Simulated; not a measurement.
**TePd: response to strain**

Aim: deform TePd (equal xx and yy strain of -1 %) and compute stress, forces and field gradients with LAPW, PAW and all-electron datasets made for the crystal.

Method: DFT PBEsol, scalar-relativistic.

## Step 1: The structure to begin with

The structure is hexagonal, space group P6_3/mmc (No. 194). The conventional cell has a = 4.152 Å, b = 4.152 Å, c = 5.672 Å, α = 90.00°, β = 90.00°, γ = 120.00°. Te (site symmetry -6m2) is surrounded by 6 Pd at 2.79 Å. Pd (site symmetry -3m) has 6 Te at 2.79 Å and 2 Pd at 2.84 Å in its first shell of neighbours.

As a file:

```cif
data_structure
_symmetry_space_group_name_H-M 'P 1'
_symmetry_Int_Tables_number 1
_cell_length_a 4.1521
_cell_length_b 4.1521
_cell_length_c 5.6719
_cell_angle_alpha 90.000
_cell_angle_beta 90.000
_cell_angle_gamma 120.000
_cell_volume 84.68
loop_
_atom_site_label
_atom_site_type_symbol
_atom_site_fract_x
_atom_site_fract_y
_atom_site_fract_z
_atom_site_occupancy
Te1 Te 0.33333 0.66667 0.25000 1
Te2 Te 0.66667 0.33333 0.75000 1
Pd1 Pd 0.00000 0.00000 0.00000 1
Pd2 Pd 0.00000 0.00000 0.50000 1
```

Atoms are numbered in the order of the input: Te1, Te2, Pd3, Pd4.

## Step 2: After the deformation

Space group P6_3/mmc before, P6_3/mmc after.

## Step 3: Full-potential LAPW

Contents of input.yaml:

```yaml
crystal:
  lattice:
    - [4.1105772514, 0.0, 0.0]
    - [-2.0552886257, 3.5598643239, 0.0]
    - [0.0, 0.0, 5.6719]
  atoms:
    - { symbol: Te, position: [0.3333333333, 0.6666666667, 0.25] }
    - { symbol: Te, position: [0.6666666667, 0.3333333333, 0.75] }
    - { symbol: Pd, position: [0.0, 0.0, 0.0] }
    - { symbol: Pd, position: [0.0, 0.0, 0.5] }
kpoints:
  mp_grid: { grid: [11, 11, 7] }
  band_path:
    path:
      - [0.0, 0.0, 0.0]
      - [0.5, 0.0, 0.0]
      - [0.3333333333, 0.3333333333, 0.0]
      - [0.0, 0.0, 0.0]
      - [0.0, 0.0, 0.5]
      - [0.5, 0.0, 0.5]
      - [0.3333333333, 0.3333333333, 0.5]
      - [0.0, 0.0, 0.5]
      - [0.5, 0.0, 0.5]
    npoints: 5
scf:
  occupations: { method: fermi_dirac, width: 0.03 }
hamiltonian:
  xc: pbesol
  pseudopotentials: { kind: all_electron, lapw: { basis_error: 0.001 } }
output:
  forces: true
  stress: true
  eigenvalues: true
```

The run is started by

```bash
> dft run input.yaml --threads 1 --pin off --max-ram 4096MiB --backend cpu --events-out ev --progress --plain --runs-dir out
```

The program printed:

```text
LAPW: plane waves up to 8.277 Å⁻¹, error target 1.0e-3 eV per atom; small_component_spin mean_spin; Pd in spheres of 1.389 Å, 28 of its electrons in bands, Dirac shells []; Te in spheres of 1.376 Å, 24 of its electrons in bands, Dirac shells []
Engine: dft
Pseudopotentials: kind: all_electron
Pseudopotential: Te, LAPW, valence charge 24, Koelling and Harmon's equation, gaussian nucleus
Pseudopotential: Pd, LAPW, valence charge 28, Koelling and Harmon's equation, gaussian nucleus
Functional definition: PBEsol
  exchange = pbesol_x
  correlation = pbesol_c
Crystal: 4 atoms, lattice volume = 82.997 Å³
Basis set: ecut = 261.0120359788898 eV, 795 PW (Γ), exchange–correlation at level 2
Bands: 63, of which v1, the nominal top of the filled ones, is band 52 counted from 1 (51 counted from 0)
Symmetry: 24 space group operations
Space group: P63/mmc (ITA 194), of the structure as read, at distance tolerance 4.4e-5 Å
k-points: 64 of 847
Non-local potential: Te, projectors of the file, none
Non-local potential: Pd, projectors of the file, none
Initial density: superposition of atomic densities (chi_scale 0.1, normalization cell, long waves kept (reshape's long-wave potential 0.00 eV rms))
Initial wavefunctions: plane waves of lowest kinetic energy (no species holds an atomic orbital)
Functional: x = pbesol(κ = 0.804, μ = 0.12345679012345678), c = pbesol(β = 0.046)
iter 1 solved again at ethr=4.28e-3 eV; its pass at ethr=1.00e-1 eV (dr2=4.46e0 eV) is discarded
SCF iter   1: F=—  HF=-644097.829564 eV  |F-HF|=—  |Δ(HF+E_count)|=         —  Δρ=5.62e-2  dr2=4.46e0  ethr=4.28e-3  ⟨swp⟩=2.0  Hψ=25268  notcnv=0
preconditioner: auto → LDOS  [metal: Δε(μ)=0.004 eV  Ē_g=10.037 eV  σ=0.030 eV  W_gap=0.04  n_scr=34 (ndim 8)  ℏωp=23.1 eV  f_vac=0.055  D(μ)=3.57/eV (n_scr^D=22)  β→1.0]
iter 2 solved again at ethr=3.34e-4 eV; its pass at ethr=4.28e-3 eV (dr2=3.47e-1 eV) is discarded
SCF iter   2: F=—  HF=-644094.980790 eV  |F-HF|=—  |Δ(HF+E_count)|=    2.85e0  Δρ=1.66e-2  dr2=3.47e-1  ethr=3.34e-4  ⟨swp⟩=2.0  Hψ=20449  notcnv=0  defer=2
SCF iter   3: F=—  HF=-644094.518643 eV  |F-HF|=—  |Δ(HF+E_count)|=   4.62e-1  Δρ=6.95e-3  dr2=5.61e-2  ethr=3.34e-4  ⟨swp⟩=3.0  Hψ=12735  notcnv=0
SCF iter   4: F=—  HF=-644094.397118 eV  |F-HF|=—  |Δ(HF+E_count)|=         —  Δρ=2.37e-3  dr2=8.08e-3  ethr=5.40e-5  ⟨swp⟩=2.0  Hψ=12076  notcnv=0
the basis was enlarged: its passes take 470.6 KiB over the memory plan, 1 of 1 planned eigensolver slots
SCF iter   5: F=—  HF=-644094.386402 eV  |F-HF|=—  |Δ(HF+E_count)|=   1.07e-2  Δρ=5.54e-4  dr2=5.18e-4  ethr=7.77e-6  ⟨swp⟩=2.0  Hψ=11665  notcnv=0
SCF iter   6: F=—  HF=-644094.385976 eV  |F-HF|=—  |Δ(HF+E_count)|=   4.26e-4  Δρ=1.28e-4  dr2=2.39e-5  ethr=4.98e-7  ⟨swp⟩=2.0  Hψ=11664  notcnv=0
SCF iter   7: F=—  HF=-644094.385969 eV  |F-HF|=—  |Δ(HF+E_count)|=   7.37e-6  Δρ=2.44e-5  dr2=2.92e-7  ethr=2.30e-8  ⟨swp⟩=2.0  Hψ=11664  notcnv=0
SCF iter   8: F=-644094.385969 eV  HF=-644094.385969 eV  |F-HF|=3.84e-9  |Δ(HF+E_count)|=   1.46e-7  Δρ=4.37e-6  dr2=9.90e-9  ethr=2.81e-10  ⟨swp⟩=2.0  Hψ=11663  notcnv=0
SCF 1 converged in 8 iterations: F = -644094.385969 eV  dr2 = 9.90e-9
NSCF: frozen V_eff on 41 k-points
SCF converged after 8 iterations
Free energy (F): -644094.385969 eV
Harris-Foulkes:  -644094.385969 eV  (|F-HF|=3.84e-9)
Internal energy: -644094.379076 eV  (E = F + TS)
E sigma→0 (E₀):  -644094.382523 eV
Entropy (-TS):   -0.006892 eV (-1.723 meV/atom)
Fermi energy:    17.548655 eV
--- Per-component energies (eV) ---
  E_band       = -8479.978205
  E_kinetic    = 676748.863717
  E_xc         = -17138.401923
  E_electrostatic = -1303704.840870  (all electrons and nuclei)
  E_smearing   = -0.006892  (= −TS)
  E_closure    = 0.000000  (closes the sum)
  E_atoms      = -644076.961637  (free atoms, spherical and without spin; not in F)
  Σ components = -644094.385969   (vs F -644094.385969, Δ=0.00e0)
  Basis errors (estimates in eV, not in F): energy 3.4e-4 per atom: plane waves 3.1e-4 (1.7e-4 summed), levels above the bands 2.9e-145, relativity 1.7e-8, radial functions 2.7e-5, core shells 4.1e-8; eigenvalues (radial functions only) 1.6e-6; not estimated: angular momenta, meshes, grids; target (lapw.basis_error) 1.0e-3; muffin-tin radii Pd 1.389 Å, Te 1.376 Å
--- Forces (eV/Å), atoms counted from 1 ---
  atom   1  Te     0.00000000    -0.00000000    -0.00000000
  atom   2  Te    -0.00000000     0.00000000     0.00000000
  atom   3  Pd    -0.00000000     0.00000000     0.00000000
  atom   4  Pd    -0.00000000    -0.00000000    -0.00000000
  max |Σ_I F_I| component: 9.25e-18 eV/Å
--- Stress (GPa, compression-positive) ---
        2.298161      -0.000000      -0.000000
       -0.000000       2.298161       0.000000
        0.000000       0.000000       0.273583
  P = ⅓ Tr σ = 1.6233 GPa (16.233 kbar)
--- Band table (eV; the first three rows and the last of 64) ---
  k-point 0: bands = ["-307.4761", "-307.4761", "-307.4761", "-307.4761", "-307.4329", "-307.4329", "-307.4329", "-307.4329", "-307.4214", "-307.4214", "-142.4763", "-142.4763", "-92.5843", "-92.5842", "-92.5784", "-92.5784", "-92.5784", "-92.5784", "-67.1629", "-67.1504", "-33.0038", "-32.9603", "-32.9603", "-32.9445", "-32.9445", "-32.8401", "-20.0274", "-20.0274", "-20.0200", "-20.0200", "-20.0196", "-20.0194", "-20.0177", "-20.0177", "-20.0149", "-20.0149", "3.8222", "6.2683", "10.7528", "11.9122", "11.9122", "12.8702", "13.7054", "13.7054", "14.1486", "14.1486", "15.2154", "15.2154", "16.4008", "16.4008", "17.1575", "17.9585", "19.3688", "19.3688", "19.7901", "20.9727", "22.7028", "22.7028", "25.6472", "25.6472", "25.9238", "26.5332", "27.3791"]
  k-point 1: bands = ["-307.4761", "-307.4761", "-307.4761", "-307.4761", "-307.4329", "-307.4329", "-307.4329", "-307.4329", "-307.4214", "-307.4214", "-142.4763", "-142.4763", "-92.5842", "-92.5842", "-92.5784", "-92.5784", "-92.5784", "-92.5784", "-67.1623", "-67.1510", "-32.9958", "-32.9596", "-32.9596", "-32.9453", "-32.9453", "-32.8483", "-20.0269", "-20.0269", "-20.0201", "-20.0201", "-20.0196", "-20.0195", "-20.0177", "-20.0177", "-20.0153", "-20.0153", "3.9026", "6.0571", "11.0615", "11.9845", "11.9845", "12.9568", "13.7580", "13.7580", "13.9553", "13.9553", "15.0313", "15.0313", "16.7444", "16.7444", "16.8672", "17.4429", "19.2948", "19.2948", "20.0758", "21.4173", "22.7510", "22.7510", "25.1787", "25.1787", "25.5999", "26.4339", "26.7721"]
  k-point 2: bands = ["-307.4761", "-307.4761", "-307.4761", "-307.4761", "-307.4329", "-307.4329", "-307.4329", "-307.4329", "-307.4214", "-307.4214", "-142.4763", "-142.4763", "-92.5842", "-92.5842", "-92.5784", "-92.5784", "-92.5784", "-92.5784", "-67.1605", "-67.1528", "-32.9732", "-32.9574", "-32.9574", "-32.9475", "-32.9475", "-32.8712", "-20.0255", "-20.0255", "-20.0206", "-20.0206", "-20.0196", "-20.0195", "-20.0177", "-20.0177", "-20.0163", "-20.0163", "4.1398", "5.5681", "11.8181", "12.1980", "12.1980", "13.1609", "13.5008", "13.5008", "13.9100", "13.9100", "14.7328", "14.7328", "16.2530", "16.4630", "17.4046", "17.4046", "19.0626", "19.0626", "20.7420", "22.1371", "22.9085", "22.9085", "24.3863", "24.3863", "25.0020", "25.0164", "27.3610"]
  k-point 63: bands = ["-307.4761", "-307.4761", "-307.4761", "-307.4761", "-307.4329", "-307.4329", "-307.4329", "-307.4329", "-307.4214", "-307.4214", "-142.4763", "-142.4763", "-92.5842", "-92.5842", "-92.5784", "-92.5784", "-92.5784", "-92.5784", "-67.1580", "-67.1552", "-32.9559", "-32.9555", "-32.9523", "-32.9520", "-32.9403", "-32.9040", "-20.0243", "-20.0242", "-20.0235", "-20.0203", "-20.0181", "-20.0177", "-20.0169", "-20.0166", "-20.0149", "-20.0148", "5.6314", "5.6542", "11.4456", "11.5393", "12.0664", "12.5872", "13.0169", "13.0616", "14.1817", "14.4110", "14.4454", "14.6080", "15.0135", "15.0887", "15.4769", "15.6743", "19.2495", "19.5414", "22.3232", "22.8193", "23.2000", "23.6404", "25.1377", "25.5216", "26.0942", "26.2822", "27.7085"]
```

Wall time 82 s (1 thread of AMD EPYC 7R43 (Zen 3), shared host); peak memory 0.84 GiB.

In short: pressure 1.62 GPa; no gap.

## Step 4: Frozen-core PAW

Contents of input.yaml:

```yaml
crystal:
  lattice:
    - [4.1105772514, 0.0, 0.0]
    - [-2.0552886257, 3.5598643239, 0.0]
    - [0.0, 0.0, 5.6719]
  atoms:
    - { symbol: Te, position: [0.3333333333, 0.6666666667, 0.25] }
    - { symbol: Te, position: [0.6666666667, 0.3333333333, 0.75] }
    - { symbol: Pd, position: [0.0, 0.0, 0.0] }
    - { symbol: Pd, position: [0.0, 0.0, 0.5] }
kpoints:
  mp_grid: { grid: [11, 11, 7] }
scf:
  occupations: { method: fermi_dirac, width: 0.03 }
hamiltonian:
  xc: pbesol
  pseudopotentials: { kind: paw }
output:
  forces: true
  stress: true
  eigenvalues: true
  efg: { contact_densities: true }
```

The run is started by

```bash
> dft run input.yaml --threads 1 --pin off --max-ram 4096MiB --backend cpu --events-out ev --progress --plain --runs-dir out
```

The program printed:

```text
Pd, Te: output.efg is read without spin–orbit coupling, which moves field gradients at and beside such atoms by some per cent and up to a factor of two; PAW files take it under magnetization.noncollinear and magnetization.spin_orbit
[... 1 set-up line as earlier in the session ...]
Pseudopotentials: kind: paw
Pseudopotential: Te, paw, valence charge 16, recommended cutoff 420 eV (normal)
Pseudopotential: Pd, paw, valence charge 18, recommended cutoff 420 eV (normal)
[... 3 set-up lines as earlier in the session ...]
Crystal: 4 atoms, lattice volume = 82.997 Å³
Basis set: ecut = 420 eV, 1639 PW (Γ), exchange–correlation on 60×60×80 points (8 copies of the dense FFT grid, shifted against one another)
Bands: 41, of which v1, the nominal top of the filled ones, is band 34 counted from 1 (33 counted from 0)
[... 2 set-up lines as earlier in the session ...]
k-points: 64 of 847
Non-local potential: Te, projectors of the file, l = 0: 2, l = 1: 2, l = 2: 2, l = 3: 2
Non-local potential: Pd, projectors of the file, l = 0: 2, l = 1: 2, l = 2: 2, l = 3: 1
PAW form: soft (Blöchl's): semilocal exchange-correlation on the pseudo side does not see the compensation charge
PAW frozen core: Te, regenerated for the run's functional, and the local potential with it (the file was generated under x = pbe(κ = 0.804, μ = 0.2195149727645171), c = pbe(β = 0.06672455060314922))
PAW frozen core: Pd, regenerated for the run's functional, and the local potential with it (the file was generated under x = pbe(κ = 0.804, μ = 0.2195149727645171), c = pbe(β = 0.06672455060314922))
PAW one-centre angular grid: Te, 590 points (default); XC on 64 Gauss nodes
PAW one-centre angular grid: Pd, 590 points (default); XC on 64 Gauss nodes
Initial density: superposition of atomic densities (neutral atoms: chi_scale 0, normalization atom), corrected by the library's trained network
Initial wavefunctions: pseudopotential atomic-orbital guess
[... 1 set-up line as earlier in the session ...]
SCF iter   1: F=—  HF=-27617.843981 eV  |F-HF|=—  |Δ(HF+E_count)|=         —  Δρ=8.99e-3  dr2=7.39e-2  ethr=1.77e-3  ⟨swp⟩=7.0  Hψ=10797  notcnv=0  defer=2
preconditioner: auto → LDOS  [metal: Δε(μ)=0.006 eV  Ē_g=8.773 eV  σ=0.030 eV  W_gap=0.05  n_scr=22 (ndim 8)  ℏωp=23.1 eV  f_vac=0.018  D(μ)=2.39/eV (n_scr^D=22)  β→1.0]
SCF iter   2: F=—  HF=-27617.835764 eV  |F-HF|=—  |Δ(HF+E_count)|=   8.22e-3  Δρ=6.05e-3  dr2=2.30e-2  ethr=1.09e-4  ⟨swp⟩=2.5  Hψ=5612  notcnv=0  defer=96
SCF iter   3: F=—  HF=-27617.828260 eV  |F-HF|=—  |Δ(HF+E_count)|=   7.50e-3  Δρ=9.44e-4  dr2=8.35e-4  ethr=3.39e-5  ⟨swp⟩=2.0  Hψ=4935  notcnv=0  defer=96
SCF iter   4: F=—  HF=-27617.828104 eV  |F-HF|=—  |Δ(HF+E_count)|=   1.57e-4  Δρ=9.89e-5  dr2=9.87e-6  ethr=1.23e-6  ⟨swp⟩=2.0  Hψ=3225  notcnv=0  defer=96
SCF iter   5: F=—  HF=-27617.828107 eV  |F-HF|=—  |Δ(HF+E_count)|=   3.50e-6  Δρ=1.44e-5  dr2=1.37e-7  ethr=1.45e-8  ⟨swp⟩=2.0  Hψ=3467  notcnv=0  defer=96
SCF iter   6: F=-27617.828107 eV  HF=-27617.828107 eV  |F-HF|=6.80e-10  |Δ(HF+E_count)|=   3.13e-8  Δρ=1.84e-6  dr2=1.53e-9  ethr=1.47e-10  ⟨swp⟩=9.6  Hψ=10747  notcnv=0
SCF 1 converged in 6 iterations: F = -27617.828107 eV  dr2 = 1.53e-9
SCF converged after 6 iterations
Free energy (F): -27617.828107 eV
Harris-Foulkes:  -27617.828107 eV  (|F-HF|=6.80e-10)
Internal energy: -27617.821215 eV  (E = F + TS)
E sigma→0 (E₀):  -27617.824661 eV
Entropy (-TS):   -0.006892 eV (-1.723 meV/atom)
Fermi energy:    15.306163 eV
--- Per-component energies (eV) ---
  E_band       = -802.807551
  E_kinetic    = 1395.113063
  E_local      = -6438.204453  (includes V_loc(G=0)·N_el)
  E_nonlocal   = -175.357861
  E_hartree    = 3236.359745
  E_xc         = -584.500691
  E_vxc        = -633.927674  (∫ρ·V_xc dr)
  E_paw        = -16541.508813  (= ΣΔE_a)
  E_vpaw       = -1423.150454  (= ΣTr[D̂ρ^β])
  E_aug_tail   = 0.000007  (compensation charges beyond the density's cutoff)
  E_ewald      = -8511.076891
  E_core_change = 1.354679  (= ΣΔE_core)
  E_smearing   = -0.006892  (= −TS)
  E_closure    = -0.000000  (closes the sum)
  Σ components = -27617.828107   (vs F -27617.828107, Δ=0.00e0)
--- Forces (eV/Å), atoms counted from 1 ---
  atom   1  Te     0.00000000     0.00000000     0.00000000
  atom   2  Te    -0.00000000    -0.00000000     0.00000000
  atom   3  Pd    -0.00000000     0.00000000     0.00000000
  atom   4  Pd     0.00000000    -0.00000000     0.00000000
  max |Σ_I F_I| component: 2.89e-19 eV/Å
--- Stress (GPa, compression-positive) ---
        2.301712      -0.000000       0.000000
       -0.000000       2.301712       0.000000
        0.000000       0.000000       0.287759
  P = ⅓ Tr σ = 1.6304 GPa (16.304 kbar)
--- PAW observables at the nuclei: V_zz in 10²¹ V/m², potentials from the cell's mean, atoms counted from 1 ---
  atom   1  Te V_zz =    +2.914307   η = 0.0000   by run symmetry: allowed
            electrostatic potential = -8653.430541 V   contact ρ = 1466681.514068 e/Å³
  atom   2  Te V_zz =    +2.914307   η = 0.0000   by run symmetry: allowed
            electrostatic potential = -8653.430541 V   contact ρ = 1466681.514068 e/Å³
  atom   3  Pd V_zz =    -2.260272   η = 0.0000   by run symmetry: allowed
            electrostatic potential = -7251.095039 V   contact ρ = 864331.462063 e/Å³
  atom   4  Pd V_zz =    -2.260272   η = 0.0000   by run symmetry: allowed
            electrostatic potential = -7251.095039 V   contact ρ = 864331.462063 e/Å³
--- Band table (eV; the first three rows and the last of 64) ---
  k-point 0: bands = ["-69.4144", "-69.4020", "-35.2502", "-35.2089", "-35.2089", "-35.1930", "-35.1930", "-35.0868", "-22.2749", "-22.2749", "-22.2675", "-22.2673", "-22.2669", "-22.2669", "-22.2647", "-22.2647", "-22.2624", "-22.2624", "1.5777", "4.0247", "8.5116", "9.6722", "9.6722", "10.6310", "11.4649", "11.4649", "11.9069", "11.9069", "12.9736", "12.9736", "14.1583", "14.1583", "14.9159", "15.7148", "17.1264", "17.1264", "17.5488", "18.7270", "20.4616", "20.4616", "23.4068"]
  k-point 1: bands = ["-69.4138", "-69.4026", "-35.2422", "-35.2081", "-35.2081", "-35.1938", "-35.1938", "-35.0949", "-22.2743", "-22.2743", "-22.2675", "-22.2673", "-22.2671", "-22.2671", "-22.2647", "-22.2647", "-22.2628", "-22.2628", "1.6582", "3.8135", "8.8203", "9.7444", "9.7444", "10.7175", "11.5175", "11.5175", "11.7136", "11.7136", "12.7897", "12.7897", "14.5018", "14.5018", "14.6256", "15.1996", "17.0523", "17.0523", "17.8347", "19.1712", "20.5100", "20.5100", "22.9389"]
  k-point 2: bands = ["-69.4121", "-69.4043", "-35.2197", "-35.2059", "-35.2059", "-35.1960", "-35.1960", "-35.1178", "-22.2729", "-22.2729", "-22.2676", "-22.2676", "-22.2674", "-22.2673", "-22.2647", "-22.2647", "-22.2636", "-22.2636", "1.8954", "3.3244", "9.5769", "9.9577", "9.9577", "10.9212", "11.2595", "11.2595", "11.6693", "11.6693", "12.4913", "12.4913", "14.0113", "14.2203", "15.1619", "15.1619", "16.8200", "16.8200", "18.5011", "19.8907", "20.6680", "20.6680", "22.1469"]
  k-point 63: bands = ["-69.4095", "-69.4068", "-35.2045", "-35.2040", "-35.2009", "-35.2005", "-35.1868", "-35.1506", "-22.2719", "-22.2718", "-22.2710", "-22.2677", "-22.2651", "-22.2647", "-22.2639", "-22.2637", "-22.2625", "-22.2625", "3.3891", "3.4120", "9.2044", "9.2981", "9.8254", "10.3462", "10.7759", "10.8205", "11.9410", "12.1697", "12.2041", "12.3670", "12.7712", "12.8463", "13.2346", "13.4318", "17.0068", "17.2986", "20.0781", "20.5741", "20.9547", "21.3944", "22.8984"]
```

Wall time 7.7 s (1 thread of AMD EPYC 7R43 (Zen 3), shared host); peak memory 0.56 GiB.

This run gives: pressure 1.63 GPa; no gap; Vzz Te1 2.91 (η = 0.00), Pd3 -2.26 (η = 0.00) (10²¹ V/m²).

(Continued in part 2 of 2.)
